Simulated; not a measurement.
# AsH2+ (triplet): one geometry, many settings at distance As1–H2 = 2.451 Å

What do other methods and options give for AsH2+ (triplet) at this geometry, and how long do they take?

Method: the settings change from run to run; program: unnamed code, Gaussian basis.

14 further runs of the same task are left out: 12 that didn't finish, 2 set aside as unsound or not needed.

### Step 1. The geometry

The geometry derives from a PBE0/def2-TZVP stationary point (not a proven minimum). One bond is set to the value named and the two fragments are kept rigid. No spin-orbit coupling is included. The filled d shell of As may be among the frozen orbitals whatever the setting's name suggests; the logs give the count.

3 atoms, charge 1, spin multiplicity 3.

Atoms are counted from 1 here; the program's logs count them from 0.

Bond lengths: As1–H3 1.511 Å.

### Step 2. MRCISD+Q(relaxed)(2,5)/6-31G*

Input file in.yaml:

```yaml
crystal:
  periodic: [false, false, false]
  atoms:
    - {symbol: As, position_ang: [0.000000, -0.025035, 0.010784]}
    - {symbol: H, position_ang: [0.000000, 1.157006, -2.136350]}
    - {symbol: H, position_ang: [0.000000, 0.703860, 1.334795]}
basis:
  gaussian: {orbitals: "6-31G*"}
total_charge: 1
magnetization: {spin_polarized: false, initial_magnetization: 2}
hamiltonian: {pseudopotentials: {relativity: none}}
correlation: {method: fic_mrcisd_q_relaxed, electrons: outside_noble_gas, active_space: {window: {electrons: 2, orbitals: 5}}}
scf: {lower_state_search: off}
```

Command:

```sh
$ dft run in.yaml --threads 1 --pin off --events-out ev --progress --plain --max-ram 2393MiB
```

The log of the run, shortened:

```text
Functional definition: HF
  name "HF"
  cite "Fock, Z. Phys. 61, 126 (1930) doi:10.1007/BF01340294"
  parent pbe
[...]
395 factors; integrals over basis functions are off by at most 5.8e-4 eV
[...]
mean field -60807.33954504 eV, -2234.6285115852 hartree, gradient 1.3e-6 eV, S^2 2.000000; 0 other end points of the search recorded, 0 dependent functions left out
reference -60807.33954504 eV, -2234.6285115852 hartree; 18, 16 occupied and 21, 23 virtual orbitals, 395 factors
state -60807.35778421 eV, -2234.6291818621 hartree
contracted CI cycle   1: correlation -0.00000000 eV, -0.0000000000 hartree, residual 1.00e1 eV
contracted CI cycle   2: correlation -2.11164937 eV, -0.0776016830 hartree, residual 2.30e0 eV
contracted CI cycle   3: correlation -2.27560592 eV, -0.0836269751 hartree, residual 1.03e0 eV
contracted CI cycle   4: correlation -2.31308140 eV, -0.0850041735 hartree, residual 5.34e-1 eV
contracted CI cycle   5: correlation -2.32509735 eV, -0.0854457516 hartree, residual 3.92e-1 eV
contracted CI cycle   6: correlation -2.33172280 eV, -0.0856892325 hartree, residual 2.50e-1 eV
contracted CI cycle   7: correlation -2.33372805 eV, -0.0857629239 hartree, residual 1.17e-1 eV
contracted CI cycle   8: correlation -2.33410480 eV, -0.0857767693 hartree, residual 4.96e-2 eV
contracted CI cycle   9: correlation -2.33417894 eV, -0.0857794941 hartree, residual 2.38e-2 eV
contracted CI cycle  10: correlation -2.33419617 eV, -0.0857801272 hartree, residual 1.10e-2 eV
contracted CI cycle  11: correlation -2.33419995 eV, -0.0857802660 hartree, residual 5.50e-3 eV
contracted CI cycle  12: correlation -2.33420075 eV, -0.0857802952 hartree, residual 2.28e-3 eV
contracted CI cycle  13: correlation -2.33420086 eV, -0.0857802994 hartree, residual 7.36e-4 eV
contracted CI cycle  14: correlation -2.33420087 eV, -0.0857802999 hartree, residual 2.69e-4 eV
state -60807.35778421 eV, -2234.6291818621 hartree; corrected -60809.91087191 eV, -2234.7230061046 hartree
WARN: 1 active orbitals are nearly empty or full. The corrections depend on them more than the energy does, and are more stable in an active space without them
Total energy: -60809.91087191 eV, -2234.7230061046 hartree
Checks for a lower state left out: stability, starts, cluster_reference, orbital_swaps, neighbouring_geometries, increment
```

Run time: 7.5 s. Hardware: 1 thread of Intel Xeon at 2.50GHz, shared host.

From the report: 12 determinants; active occupations 1.00, 1.00, 0.00, 0.00, 0.00. The report marks this result as in doubt.

### Step 3. CCSD on ROHF/6-31G

Input file in.yaml:

```yaml
crystal:
  periodic: [false, false, false]
  atoms:
    - {symbol: As, position_ang: [0.000000, -0.025035, 0.010784]}
    - {symbol: H, position_ang: [0.000000, 1.157006, -2.136350]}
    - {symbol: H, position_ang: [0.000000, 0.703860, 1.334795]}
basis:
  gaussian: {orbitals: 6-31G}
total_charge: 1
magnetization: {spin_polarized: false, initial_magnetization: 2}
correlation: {method: ccsd, electrons: outside_noble_gas, diis_vectors: 1}
scf: {lower_state_search: light}
```

Launched as before.

The log of the run, shortened:

```text
Functional definition: HF
  name "HF"
  cite "Fock, Z. Phys. 61, 126 (1930) doi:10.1007/BF01340294"
  parent pbe
[...]
317 factors; integrals over basis functions are off by at most 5.6e-4 eV
[...]
mean field -60805.80623090 eV, -2234.5721633297 hartree, gradient 1.7e-6 eV, S^2 2.000000; 6 other end points of the search recorded, 0 dependent functions left out
[...]
determinant -60805.80623090 eV, -2234.5721633297 hartree, with singles and doubles -60807.28136652 eV, -2234.6263735638 hartree
determinant -60805.17415103 eV, -2234.5489348231 hartree, with singles and doubles -60806.48450974 eV, -2234.5970896173 hartree
14 core orbitals not correlated: weight in the atoms' cores, before any rotation towards them, 0.999 or more for the frozen orbitals, at most 0.000 for the correlated occupied ones
reference -60805.80623090 eV, -2234.5721633297 hartree; 4, 2 occupied and 15, 17 virtual orbitals, 317 factors
second order -0.92548411 eV of doubles, -0.03347448 eV of singles
cycle   1  -1.48853395 eV  change   -1.3e-1 eV  update   1.9e-2
[...]
cycle  37  -1.52588240 eV  change    4.6e-6 eV  update   2.1e-6
Total energy: -60807.33211330 eV, -2234.6282384738 hartree
```

Run time: 5.5 s. Hardware: 1 thread of Intel Xeon at 2.50GHz, shared host.

From the report: correlation -1.5259 eV; T1 0.078; largest double amplitude 0.13.

### Step 4. CASSCF(6,5)/cc-pVDZ

Input file in.yaml:

```yaml
crystal:
  periodic: [false, false, false]
  atoms:
    - {symbol: As, position_ang: [0.000000, -0.025035, 0.010784]}
    - {symbol: H, position_ang: [0.000000, 1.157006, -2.136350]}
    - {symbol: H, position_ang: [0.000000, 0.703860, 1.334795]}
basis:
  gaussian: {orbitals: cc-pVDZ}
total_charge: 1
magnetization: {spin_polarized: false, initial_magnetization: 2}
correlation: {active_space: {window: {electrons: 6, orbitals: 5}, states: [{multiplicity: 3, weights: [1, 0.5]}]}}
```

Launched as before.

The log of the run:

```text
Functional definition: HF
  name "HF"
  cite "Fock, Z. Phys. 61, 126 (1930) doi:10.1007/BF01340294"
  parent pbe
  exchange = exact_x
  correlation = 0
690 factors; integrals over basis functions are off by at most 1.5e-7 eV
mean field evaluation 1: about -60813.1188 eV, gradient 8.3e0 eV
mean field evaluation 2: about -60813.1268 eV, gradient 8.3e0 eV
mean field evaluation 4: about -60814.1150 eV, gradient 1.8e0 eV
mean field evaluation 8: about -60814.2552 eV, gradient 1.9e0 eV
mean field evaluation 16: about -60814.5904 eV, gradient 1.2e-5 eV
mean field evaluation 32: about -60814.2646 eV, gradient 8.7e-1 eV
mean field -60814.59038758 eV, -2234.8949751338 hartree, gradient 1.2e-6 eV, S^2 2.000000; 6 other end points of the search recorded, 0 dependent functions left out
reference -60814.59038758 eV, -2234.8949751338 hartree; 18, 16 occupied and 19, 21 virtual orbitals, 690 factors
state -60815.08229104 eV, -2234.9130522523 hartree
state -60814.19428013 eV, -2234.8804184533 hartree
Total energy: -60814.78628740 eV, -2234.9021743193 hartree
```

It took 4.4 s on 1 thread of Intel Xeon at 2.50GHz, shared host.

From the report: 100 determinants; active occupations (of the averaged states) 1.99, 1.91, 1.01, 0.68, 0.40.

### Step 5. CASCI(4,5)/cc-pVDZ

Input file in.yaml:

```yaml
crystal:
  periodic: [false, false, false]
  atoms:
    - {symbol: As, position_ang: [0.000000, -0.025035, 0.010784]}
    - {symbol: H, position_ang: [0.000000, 1.157006, -2.136350]}
    - {symbol: H, position_ang: [0.000000, 0.703860, 1.334795]}
basis:
  gaussian: {orbitals: cc-pVDZ, fitting: {mean_field: def2-universal-jkfit}}
total_charge: 1
magnetization: {spin_polarized: false, initial_magnetization: 2}
correlation: {active_space: {window: {electrons: 4, orbitals: 5}, fixed_orbitals: true}}
```

The command is unchanged.

The log of the run:

```text
Functional definition: HF
  name "HF"
  cite "Fock, Z. Phys. 61, 126 (1930) doi:10.1007/BF01340294"
  parent pbe
  exchange = exact_x
  correlation = 0
302 factors; integrals over basis functions are off by at most 6.1e-1 eV
mean field evaluation 1: about -60813.1273 eV, gradient 8.3e0 eV
mean field evaluation 2: about -60813.8911 eV, gradient 5.1e0 eV
mean field evaluation 4: about -60814.3078 eV, gradient 1.7e0 eV
mean field evaluation 8: about -60814.3962 eV, gradient 1.6e0 eV
mean field evaluation 16: about -60813.9310 eV, gradient 2.4e-1 eV
mean field evaluation 32: about -60813.9319 eV, gradient 1.7e-6 eV
mean field -60814.58900409 eV, -2234.8949242914 hartree, gradient 1.4e-6 eV, S^2 2.000000; 6 other end points of the search recorded, 0 dependent functions left out
reference -60814.58900409 eV, -2234.8949242914 hartree; 18, 16 occupied and 19, 21 virtual orbitals, 302 factors
state -60814.91637575 eV, -2234.9069549780 hartree
Total energy: -60814.91637575 eV, -2234.9069549780 hartree
```

Wall time 2.2 s (1 thread of Intel Xeon at 2.50GHz, shared host).

From the report: 48 determinants; active occupations 1.94, 1.00, 1.00, 0.05, 0.01.

### Step 6. CCSDT(Q) on ROHF/6-31G

Input file in.yaml:

```yaml
crystal:
  periodic: [false, false, false]
  atoms:
    - {symbol: As, position_ang: [0.000000, -0.025035, 0.010784]}
    - {symbol: H, position_ang: [0.000000, 1.157006, -2.136350]}
    - {symbol: H, position_ang: [0.000000, 0.703860, 1.334795]}
basis:
  gaussian: {orbitals: 6-31G}
total_charge: 1
magnetization: {spin_polarized: false, initial_magnetization: 2}
correlation: {method: ccsdt_q, electrons: outside_noble_gas}
scf: {omitted_lower_state_checks: [cluster_reference]}
```

Launched as before.

The log of the run, shortened:

```text
Functional definition: HF
  name "HF"
  cite "Fock, Z. Phys. 61, 126 (1930) doi:10.1007/BF01340294"
  parent pbe
[...]
513 factors; integrals over basis functions are off by at most 8.4e-8 eV
[...]
mean field -60805.80636044 eV, -2234.5721680905 hartree, gradient 1.8e-6 eV, S^2 2.000000; 6 other end points of the search recorded, 0 dependent functions left out
14 core orbitals not correlated: weight in the atoms' cores, before any rotation towards them, 0.999 or more for the frozen orbitals, at most 0.000 for the correlated occupied ones
reference -60805.80636044 eV, -2234.5721680905 hartree; 4, 2 occupied and 15, 17 virtual orbitals, 513 factors
second order -0.92553103 eV of doubles, -0.03347265 eV of singles
cycle   1  -1.22179115 eV  change   -2.6e-1 eV  update   5.6e-2
[...]
cycle  19  -1.57020649 eV  change   -2.8e-7 eV  update   5.9e-7
perturbative correction -0.00127962 eV, -0.0000470253 hartree
Total energy: -60807.37784656 eV, -2234.6299191401 hartree
Checks for a lower state left out: cluster_reference
```

It took 7.5 s on 1 thread of Intel Xeon at 2.50GHz, shared host.

From the report: correlation -1.5715 eV; T1 0.086; largest double amplitude 0.16.

### Step 7. CCSD(T) on ROHF/def2-SVP

Input file in.yaml:

```yaml
crystal:
  periodic: [false, false, false]
  atoms:
    - {symbol: As, position_ang: [0.000000, -0.025035, 0.010784]}
    - {symbol: H, position_ang: [0.000000, 1.157006, -2.136350]}
    - {symbol: H, position_ang: [0.000000, 0.703860, 1.334795]}
basis:
  gaussian: {orbitals: def2-SVP}
total_charge: 1
magnetization: {spin_polarized: false, initial_magnetization: 2}
hamiltonian: {pseudopotentials: {relativity: scalar}}
correlation: {method: ccsd_t, electrons: outside_noble_gas}
scf: {lower_state_search: full}
```

Same command.

The log of the run, shortened:

```text
Functional definition: HF
  name "HF"
  cite "Fock, Z. Phys. 61, 126 (1930) doi:10.1007/BF01340294"
  parent pbe
[...]
415 factors; integrals over basis functions are off by at most 1.2e-3 eV
[...]
mean field -61336.43606835 eV, -2254.0724501822 hartree, gradient 1.2e-6 eV, S^2 2.000000; 12 other end points of the search recorded, 0 dependent functions left out
[...]
determinant -61336.43606835 eV, -2254.0724501822 hartree, with singles and doubles -61339.10799528 eV, -2254.1706416858 hartree
determinant -61335.78868813 eV, -2254.0486593979 hartree, with singles and doubles -61338.33249100 eV, -2254.1421424294 hartree
14 core orbitals not correlated: weight in the atoms' cores, before any rotation towards them, 1.000 or more for the frozen orbitals, at most 0.000 for the correlated occupied ones
reference -61336.43606835 eV, -2254.0724501822 hartree; 4, 2 occupied and 24, 26 virtual orbitals, 415 factors
second order -1.90889566 eV of doubles, -0.07607019 eV of singles
cycle   1  -2.66589151 eV  change   -4.8e-2 eV  update   1.3e-2
[...]
cycle  13  -2.68283859 eV  change   -4.0e-6 eV  update   4.4e-6
perturbative correction -0.06112747 eV, -0.0022463930 hartree
Total energy: -61339.18003440 eV, -2254.1732890748 hartree
Relativity: scalar
```

It took 9.5 s on 1 thread of Intel Xeon at 2.50GHz, shared host.

From the report: correlation -2.7440 eV; T1 0.062; largest double amplitude 0.09.

### Step 8. CCSDT on UHF/def2-mTZVP

Input file in.yaml:

```yaml
crystal:
  periodic: [false, false, false]
  atoms:
    - {symbol: As, position_ang: [0.000000, -0.025035, 0.010784]}
    - {symbol: H, position_ang: [0.000000, 1.157006, -2.136350]}
    - {symbol: H, position_ang: [0.000000, 0.703860, 1.334795]}
basis:
  gaussian: {orbitals: def2-mTZVP}
total_charge: 1
magnetization: {spin_polarized: true, initial_magnetization: 2}
correlation: {method: ccsdt, electrons: outside_noble_gas}
```

Launched as before.

The log of the run, shortened:

```text
Functional definition: HF
  name "HF"
  cite "Fock, Z. Phys. 61, 126 (1930) doi:10.1007/BF01340294"
  parent pbe
[...]
609 factors; integrals over basis functions are off by at most 1.1e-7 eV
[...]
mean field -60815.44937455 eV, -2234.9265423227 hartree, gradient 2.4e-6 eV, S^2 2.118905; 8 other end points of the search recorded, 0 dependent functions left out
determinant -60815.44937455 eV, -2234.9265423227 hartree, with singles and doubles -60817.78279966 eV, -2235.0122941136 hartree
determinant -60814.70448106 eV, -2234.8991679918 hartree, with singles and doubles -60817.01044626 eV, -2234.9839106498 hartree
determinant -60812.89941555 eV, -2234.8328330576 hartree, with singles and doubles -60815.10779306 eV, -2234.9139894343 hartree
determinant -60812.21182532 eV, -2234.8075645827 hartree, with singles and doubles -60814.41082404 eV, -2234.8883762954 hartree
14 core orbitals not correlated: weight in the atoms' cores, before any rotation towards them, 1.000 or more for the frozen orbitals, at most 0.000 for the correlated occupied ones
reference -60815.44937455 eV, -2234.9265423227 hartree; 4, 2 occupied and 24, 26 virtual orbitals, 609 factors
second order -1.68043667 eV of doubles, -0.00000000 eV of singles
cycle   1  -2.05435470 eV  change   -3.7e-1 eV  update   6.0e-2
[...]
cycle  24  -2.43516090 eV  change   -3.7e-7 eV  update   2.4e-7
Total energy: -60817.88453545 eV, -2235.0160328351 hartree
```

Run time: 12 s. Hardware: 1 thread of Intel Xeon at 2.50GHz, shared host.

From the report: ⟨S²⟩ of the determinant 2.119 (pure triplet: 2.00); correlation -2.4352 eV; T1 0.044; largest double amplitude 0.13.

### Step 9. MRCISD+Q(relaxed)(4,3)/def2-SVP

Input file in.yaml:

```yaml
crystal:
  periodic: [false, false, false]
  atoms:
    - {symbol: As, position_ang: [0.000000, -0.025035, 0.010784]}
    - {symbol: H, position_ang: [0.000000, 1.157006, -2.136350]}
    - {symbol: H, position_ang: [0.000000, 0.703860, 1.334795]}
basis:
  gaussian: {orbitals: def2-SVP}
total_charge: 1
magnetization: {spin_polarized: false, initial_magnetization: 2}
correlation: {method: fic_mrcisd_q_relaxed, electrons: outside_noble_gas, active_space: {window: {electrons: 4, orbitals: 3}}}
accuracy: high
```

The command is unchanged.

The log of the run, shortened:

```text
Functional definition: HF
  name "HF"
  cite "Fock, Z. Phys. 61, 126 (1930) doi:10.1007/BF01340294"
  parent pbe
[...]
714 factors; integrals over basis functions are off by at most 4.7e-9 eV
[...]
mean field -60807.80423226 eV, -2234.6455885255 hartree, gradient 2.5e-8 eV, S^2 2.000000; 6 other end points of the search recorded, 0 dependent functions left out
reference -60807.80423226 eV, -2234.6455885255 hartree; 18, 16 occupied and 24, 26 virtual orbitals, 714 factors
state -60807.80423226 eV, -2234.6455885255 hartree
contracted CI cycle   1: correlation 0.00000000 eV, 0.0000000000 hartree, residual 1.11e1 eV
contracted CI cycle   2: correlation -2.42012292 eV, -0.0889378767 hartree, residual 2.10e0 eV
contracted CI cycle   3: correlation -2.53976514 eV, -0.0933346475 hartree, residual 9.30e-1 eV
contracted CI cycle   4: correlation -2.56665517 eV, -0.0943228378 hartree, residual 4.83e-1 eV
[...]
contracted CI cycle  13: correlation -2.57885208 eV, -0.0947710658 hartree, residual 2.63e-4 eV
contracted CI cycle  14: correlation -2.57885208 eV, -0.0947710658 hartree, residual 1.13e-4 eV
contracted CI cycle  15: correlation -2.57885208 eV, -0.0947710658 hartree, residual 6.11e-5 eV
contracted CI cycle  16: correlation -2.57885208 eV, -0.0947710658 hartree, residual 2.72e-5 eV
contracted CI cycle  17: correlation -2.57885208 eV, -0.0947710658 hartree, residual 9.32e-6 eV
contracted CI cycle  18: correlation -2.57885208 eV, -0.0947710658 hartree, residual 3.41e-6 eV
contracted CI cycle  19: correlation -2.57885208 eV, -0.0947710658 hartree, residual 1.34e-6 eV
contracted CI cycle  20: correlation -2.57885208 eV, -0.0947710658 hartree, residual 4.90e-7 eV
state -60807.80423226 eV, -2234.6455885255 hartree; corrected -60810.61160627 eV, -2234.7487576175 hartree
WARN: 1 active orbitals are nearly empty or full. The corrections depend on them more than the energy does, and are more stable in an active space without them
Total energy: -60810.61160627 eV, -2234.7487576175 hartree
```

It took 11 s on 1 thread of Intel Xeon at 2.50GHz, shared host.

From the report: 4 determinants; active occupations 2.00, 1.00, 1.00. The report marks this result as in doubt.

### Step 10. BCCD/cc-pVDZ

Input file in.yaml:

```yaml
crystal:
  periodic: [false, false, false]
  atoms:
    - {symbol: As, position_ang: [0.000000, -0.025035, 0.010784]}
    - {symbol: H, position_ang: [0.000000, 1.157006, -2.136350]}
    - {symbol: H, position_ang: [0.000000, 0.703860, 1.334795]}
basis:
  gaussian: {orbitals: cc-pVDZ}
total_charge: 1
magnetization: {spin_polarized: false, initial_magnetization: 2}
hamiltonian: {xc: {name: r2SCAN}}
correlation: {method: bccd, electrons: all}
output: {forces: true}
```

The command is unchanged.

The log of the run, shortened:

```text
Functional definition: r2SCAN
  name "r2SCAN"
  cite "Furness, Kaplan, Ning, Perdew & Sun, J. Phys. Chem. Lett. 11, 8208 (2020) doi:10.1021/acs.jpclett.0c02405"
  cite "Furness, Kaplan, Ning, Perdew & Sun, J. Phys. Chem. Lett. 11, 9248 (2020) doi:10.1021/acs.jpclett.0c03077"
  parent r2scan
[...]
416 factors; integrals over basis functions are off by at most 1.1e-3 eV
[...]
mean field -60859.41040415 eV, -2236.5420803625 hartree, gradient 4.8e-6 eV, S^2 2.000000; 7 other end points of the search recorded, 0 dependent functions left out
[...]
reference -60813.98108542 eV, -2234.8725836924 hartree; 18, 16 occupied and 19, 21 virtual orbitals, 416 factors
second order -2.92146957 eV of doubles, -0.48658083 eV of singles
cycle   1  -3.70034459 eV  change   -2.9e-1 eV  update   6.3e-2
[...]
cycle  18  -3.91309310 eV  change    6.2e-7 eV  update   5.7e-7
[...]
Total energy: -60817.89417853 eV, -2235.0163872115 hartree
Atom 0 at     0.000000    -0.025035     0.010784 Å, force     0.000000     0.078252    -1.240656 eV/Å
Atom 1 at     0.000000     1.157006    -2.136350 Å, force    -0.000000    -0.423995     1.023588 eV/Å
Atom 2 at     0.000000     0.703860     1.334795 Å, force     0.000000     0.345743     0.217068 eV/Å
Dipole moment:    -0.000000     0.194337    -0.090484 e Å
```

It took 34 s on 1 thread of Intel Xeon at 2.50GHz, shared host; peak memory 0.25 GiB.

From the report: correlation -3.9131 eV; largest double amplitude 0.10.

### Step 11. All runs side by side

Where basis and cores are those of an earlier FCI/cc-pVDZ run (-60817.3538 eV), and the state is the same kind, the miss against it is given. † marks a result that the program doubts.

| level | correlated | functions | energy (eV) | from FCI (meV) | time |
| --- | --- | --- | --- | --- | --- |
| MRCISD+Q(relaxed)(2,5)/6-31G* † | outside noble gas | 39 | -60809.9109 |  | 7.5 s |
| CCSD on ROHF/6-31G | outside noble gas | 33 | -60807.3321 |  | 5.5 s |
| CASSCF(6,5)/cc-pVDZ (mean of several states) |  | 37 | -60814.7863 |  | 4.4 s |
| CASCI(4,5)/cc-pVDZ |  | 37 | -60814.9164 | 2437.4 | 2.2 s |
| CCSDT(Q) on ROHF/6-31G | outside noble gas | 33 | -60807.3778 |  | 7.5 s |
| CCSD(T) on ROHF/def2-SVP (relativity set) | outside noble gas | 42 | -61339.1800 |  | 9.5 s |
| CCSDT on UHF/def2-mTZVP | outside noble gas | 42 | -60817.8845 |  | 12 s |
| MRCISD+Q(relaxed)(4,3)/def2-SVP † | outside noble gas | 42 | -60810.6116 |  | 11 s |
| BCCD/cc-pVDZ (on r2SCAN orbitals) | all | 37 | -60817.8942 |  | 34 s |

### Step 12. Outcome

| quantity | value |
| --- | --- |
| runs | 9 |
| quickest | CASCI(4,5)/cc-pVDZ, 2.2 s |
| slowest | BCCD/cc-pVDZ (on r2SCAN orbitals), 34 s |

**Reading.** Total energies in different bases, with other cores or another treatment of relativity can't be set against each other. BCCD/cc-pVDZ (on r2SCAN orbitals) took 15 times as long as CASCI(4,5)/cc-pVDZ; the jobs differ in more than the method. Hartree-Fock, CASSCF and CASCI lack dynamic correlation by design.
